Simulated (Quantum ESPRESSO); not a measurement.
A run of Quantum ESPRESSO 7.5 is set up as follows.

Contents of pw.in:

```
&CONTROL
  calculation = 'scf'
  prefix = 'pwscf'
  outdir = './tmp'
  pseudo_dir = './pseudo'
  tprnfor = .true.
  tstress = .true.
  disk_io = 'low'
/
&SYSTEM
  ibrav = 0
  celldm(1) = 8
  nat = 4
  ntyp = 2
  ecutwfc = 70
  nbnd = 14
  input_dft = 'r2scan'
  occupations = 'smearing'
  smearing = 'fd'
  degauss = 0.00367493
  nosym = .true.
/
&ELECTRONS
  conv_thr = 1d-08
  electron_maxstep = 120
  mixing_beta = 0.5
/
ATOMIC_SPECIES
P     30.9738 P_ONCV_PBE-1.2.upf
B     10.8100 B_ONCV_PBE-1.2.upf
CELL_PARAMETERS alat
  0.7531304188864   0.0000000000000   0.0000000000000
 -0.3765652094550   0.6522300751312   0.0000000000000
  0.0000000000000   0.0000000000000   1.2495987688540
ATOMIC_POSITIONS crystal
P      0.3333333333    0.6666666667    0.3745926600
P      0.6666666667    0.3333333333    0.8745926600
B      0.3333333333    0.6666666667    0.0004073400
B      0.6666666667    0.3333333333    0.5004073400
K_POINTS automatic
8 8 4 0 0 0
```

File bands.in:

```
&CONTROL
  calculation = 'bands'
  prefix = 'pwscf'
  outdir = './tmp'
  pseudo_dir = './pseudo'
  disk_io = 'low'
  verbosity = 'high'
/
&SYSTEM
  ibrav = 0
  celldm(1) = 8
  nat = 4
  ntyp = 2
  ecutwfc = 70
  nbnd = 14
  input_dft = 'r2scan'
  occupations = 'smearing'
  smearing = 'fd'
  degauss = 0.00367493
  nosym = .true.
/
&ELECTRONS
  conv_thr = 1d-08
  electron_maxstep = 120
  mixing_beta = 0.5
  diago_full_acc = .true.
  startingwfc = 'random'
/
ATOMIC_SPECIES
P     30.9738 P_ONCV_PBE-1.2.upf
B     10.8100 B_ONCV_PBE-1.2.upf
CELL_PARAMETERS alat
  0.7531304188864   0.0000000000000   0.0000000000000
 -0.3765652094550   0.6522300751312   0.0000000000000
  0.0000000000000   0.0000000000000   1.2495987688540
ATOMIC_POSITIONS crystal
P      0.3333333333    0.6666666667    0.3745926600
P      0.6666666667    0.3333333333    0.8745926600
B      0.3333333333    0.6666666667    0.0004073400
B      0.6666666667    0.3333333333    0.5004073400
K_POINTS crystal
60
 0.0000000000  0.0000000000  0.0000000000 1
 0.0625000000  0.0000000000  0.0000000000 1
 0.1250000000  0.0000000000  0.0000000000 1
 0.1875000000  0.0000000000  0.0000000000 1
 0.2500000000  0.0000000000  0.0000000000 1
 0.3125000000  0.0000000000  0.0000000000 1
 0.3750000000  0.0000000000  0.0000000000 1
 0.4375000000  0.0000000000  0.0000000000 1
 0.5000000000  0.0000000000  0.0000000000 1
 0.4583333333  0.0833333333  0.0000000000 1
 0.4166666667  0.1666666667  0.0000000000 1
 0.3750000000  0.2500000000  0.0000000000 1
 0.3333333333  0.3333333333  0.0000000000 1
 0.2962962963  0.2962962963  0.0000000000 1
 0.2592592593  0.2592592593  0.0000000000 1
 0.2222222222  0.2222222222  0.0000000000 1
 0.1851851852  0.1851851852  0.0000000000 1
 0.1481481481  0.1481481481  0.0000000000 1
 0.1111111111  0.1111111111  0.0000000000 1
 0.0740740741  0.0740740741  0.0000000000 1
 0.0370370370  0.0370370370  0.0000000000 1
 0.0000000000  0.0000000000  0.0000000000 1
 0.0000000000  0.0000000000  0.1250000000 1
 0.0000000000  0.0000000000  0.2500000000 1
 0.0000000000  0.0000000000  0.3750000000 1
 0.0000000000  0.0000000000  0.5000000000 1
 0.0625000000  0.0000000000  0.5000000000 1
 0.1250000000  0.0000000000  0.5000000000 1
 0.1875000000  0.0000000000  0.5000000000 1
 0.2500000000  0.0000000000  0.5000000000 1
 0.3125000000  0.0000000000  0.5000000000 1
 0.3750000000  0.0000000000  0.5000000000 1
 0.4375000000  0.0000000000  0.5000000000 1
 0.5000000000  0.0000000000  0.5000000000 1
 0.4666666667  0.0666666667  0.5000000000 1
 0.4333333333  0.1333333333  0.5000000000 1
 0.4000000000  0.2000000000  0.5000000000 1
 0.3666666667  0.2666666667  0.5000000000 1
 0.3333333333  0.3333333333  0.5000000000 1
 0.3030303030  0.3030303030  0.5000000000 1
 0.2727272727  0.2727272727  0.5000000000 1
 0.2424242424  0.2424242424  0.5000000000 1
 0.2121212121  0.2121212121  0.5000000000 1
 0.1818181818  0.1818181818  0.5000000000 1
 0.1515151515  0.1515151515  0.5000000000 1
 0.1212121212  0.1212121212  0.5000000000 1
 0.0909090909  0.0909090909  0.5000000000 1
 0.0606060606  0.0606060606  0.5000000000 1
 0.0303030303  0.0303030303  0.5000000000 1
 0.0000000000  0.0000000000  0.5000000000 1
 0.5000000000  0.0000000000  0.5000000000 1
 0.5000000000  0.0000000000  0.3750000000 1
 0.5000000000  0.0000000000  0.2500000000 1
 0.5000000000  0.0000000000  0.1250000000 1
 0.5000000000  0.0000000000  0.0000000000 1
 0.3333333333  0.3333333333  0.0000000000 1
 0.3333333333  0.3333333333  0.1250000000 1
 0.3333333333  0.3333333333  0.2500000000 1
 0.3333333333  0.3333333333  0.3750000000 1
 0.3333333333  0.3333333333  0.5000000000 1
```

Potentials or basis: SG15 PBE 1.2.

The run is started by

```console
$ OMP_NUM_THREADS=1 mpirun -n 2 pw.x -nk 2 -in pw.in > pw.out
$ OMP_NUM_THREADS=1 mpirun -n 2 pw.x -nk 2 -in bands.in > bands.out
```

Question: Estimate the band gap along the path.

Answer: 1.23 eV, indirect (least direct gap 2.91 eV).

Question: Predict the largest force.

Answer: 0.003 eV/Å.

Question: Estimate the pressure.

Answer: 0.1 GPa.

Question: Estimate the band gap on the k mesh.

Answer: 1.36 eV, indirect (least direct gap 2.91 eV).

Levels at the corners of the path, in eV from the valence-band top:
```tsv
point	band 6	band 7	band 8	band 9	band 10	band 11
Γ	-0.46	0.00	0.00	2.91	2.91	3.38
M	-4.64	-4.44	-2.22	1.36	4.07	4.78
K	-5.30	-5.30	-5.08	1.23	7.83	7.83
Γ	-0.46	0.00	0.00	2.91	2.91	3.38
A	-1.38	-1.38	-1.38	3.95	3.95	4.42
L	-3.68	-3.57	-3.57	2.36	2.36	2.96
H	-6.80	-3.06	-3.06	3.38	3.38	5.27
A	-1.38	-1.38	-1.38	3.95	3.95	4.42
L	-3.68	-3.57	-3.57	2.36	2.36	2.96
M	-4.64	-4.44	-2.22	1.36	4.07	4.78
K	-5.30	-5.30	-5.08	1.23	7.83	7.83
H	-6.80	-3.06	-3.06	3.38	3.38	5.27
```

Caveat: the potentials were made for another functional, which shifts forces and pressure; some levels on the path didn't converge; the mesh misses the band edges, which the band path finds closer together. r2SCAN opens gaps a little over a GGA but as a rule still falls short of measured ones.

Cost: the r2SCAN band structure behind this (4 atoms in its input) took 4.2 min (wall time) on 2 MPI ranks of Intel Xeon Platinum 8375C (Ice Lake). The host was shared with other jobs, which can slow a run.
